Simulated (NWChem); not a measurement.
# CH6Ge (methyl germane): B3LYP/6-31G(d) (spherical functions)

Aim: energy and gradient of CH6Ge (methyl germane). 

Program for the calculation: NWChem 7.3.0.

1 further run of the same task is left out (set aside as unsound or not needed).

**Experimental background.**

From NIST CCCBDB, for the gas: dipole moment 0.64 D.

The results are compared with them further down.

## 1. The structure to begin with

CH6Ge has 8 atoms, charge 0, and is taken as a singlet. SMILES: `[CH3][GeH3]`. The coordinates come from a PBE0-D4/def2-TZVP relaxation.

Bond lengths: C1–Ge2 1.953 Å, C1–H3 1.090 Å, C1–H4 1.090 Å, C1–H5 1.091 Å, Ge2–H6 1.539 Å, Ge2–H7 1.539 Å, Ge2–H8 1.539 Å. Some angles: C1–Ge2–H6 110.4°, C1–Ge2–H7 110.4°, C1–Ge2–H8 110.4°, Ge2–C1–H3 110.3°, Ge2–C1–H4 110.3°, Ge2–C1–H5 110.3°, H6–Ge2–H7 108.5°, H6–Ge2–H8 108.5°, H7–Ge2–H8 108.5°, H3–C1–H4 108.6°.

## 2. Energy and gradient at B3LYP/6-31G(d) (spherical functions)

Contents of mymol.nw:

```
start mymol
title "CH6Ge gradient"
memory total 2200 mb

geometry noautosym nocenter noautoz
  C     -0.310900     0.190300    -0.971400
  Ge     0.296900    -0.181900     0.846700
  H     -1.380100     0.404200    -0.976500
  H      0.218800     1.052200    -1.378400
  H     -0.124600    -0.669400    -1.616000
  H      0.030700     1.028200     1.760100
  H      1.807100    -0.479600     0.857700
  H     -0.445700    -1.401200     1.422100
end

basis spherical bse
  * library 6-31G*
end

dft
  xc b3lyp
  grid xfine
  convergence energy 1e-08
  iterations 100
  mulliken
end

task dft gradient
```

Command:

```console
$ nwchem mymol.nw > mymol.out
```

Standard output:

```text
[...]
          Wavefunction type:  closed shell.
          No. of atoms     :     8
          No. of electrons :    44
[...]
          Charge           :     0
          Spin multiplicity:     1
[...]
          AO basis - number of functions:    58
[...]
              XC Information
              --------------
                         B3LYP Method XC Potential
                     Hartree-Fock (Exact) Exchange  0.200
                        Slater Exchange Functional  0.800 local
                    Becke 1988 Exchange Functional  0.720 non-local
              Lee-Yang-Parr Correlation Functional  0.810
                  VWN I RPA Correlation Functional  0.190 local
[...]
 d= 0,ls=0.0,diis     1  -2118.4482350567 -2.24D+03  8.21D-03  1.65D-01     2.6
[...]
 d= 0,ls=0.0,diis     8  -2118.4701863687 -1.94D-09  1.90D-07  1.34D-10    16.2
         Total DFT energy =    -2118.470186368742
      One electron energy =    -3187.674162314945
           Coulomb energy =     1035.928968591989
    Exchange-Corr. energy =      -86.719908297000
 Nuclear repulsion energy =      119.994915651213
[...]
      Total Density - Mulliken Population Analysis
     ---------------------------------------------
    Atom       Charge   Shell Charges
 -----------   ------   -------------------------------------------------------
    1 C    6     6.55   2.00  0.67  2.11  0.64  1.10  0.02
    2 Ge  32    32.02   2.00  2.00  6.00  2.00  5.99  1.27  2.21  0.09  0.30  6.85  2.94  0.38
    3 H    1     0.83   0.52  0.31
    4 H    1     0.83   0.52  0.31
    5 H    1     0.83   0.52  0.31
    6 H    1     0.98   0.49  0.49
    7 H    1     0.98   0.49  0.49
    8 H    1     0.98   0.49  0.49
[...]
  wavefunction    = closed shell
                         DFT ENERGY GRADIENTS
    atom               coordinates                        gradient
                 x          y          z           x          y          z
   1 C      -0.587516   0.359615  -1.835680    0.001044  -0.000603   0.003297
   2 Ge      0.561060  -0.343741   1.600031   -0.000520   0.000286  -0.001523
   3 H      -2.608011   0.763827  -1.845317    0.002143  -0.000435   0.000044
   4 H       0.413472   1.988370  -2.604798   -0.001019  -0.001693   0.000831
   5 H      -0.235460  -1.264983  -3.053797   -0.000352   0.001623   0.001265
   6 H       0.058015   1.943016   3.326107    0.000381  -0.002215  -0.002084
   7 H       3.414924  -0.906313   1.620818   -0.002978   0.000639  -0.000375
   8 H      -0.842251  -2.647884   2.687379    0.001302   0.002398  -0.001455
[...]
```

Run time: 22 s. Hardware: 1 thread of Intel Xeon Platinum 8559C (Emerald Rapids), shared host; peak memory 0.14 GiB.

## 3. Outcome

Level: B3LYP/6-31G* (spherical functions).

| quantity | value |
| --- | --- |
| total energy | -2118.47019 Eh |
| dipole moment | 0.78 D |
| HOMO energy | -8.53 eV |
| LUMO energy | 1.05 eV |
| HOMO–LUMO gap | 9.58 eV |
| largest force on an atom | 0.181 eV/Å |

What this shows: The measured dipole moment is 0.64 D (NIST CCCBDB); the computed value is 0.14 D (21 %) too high.
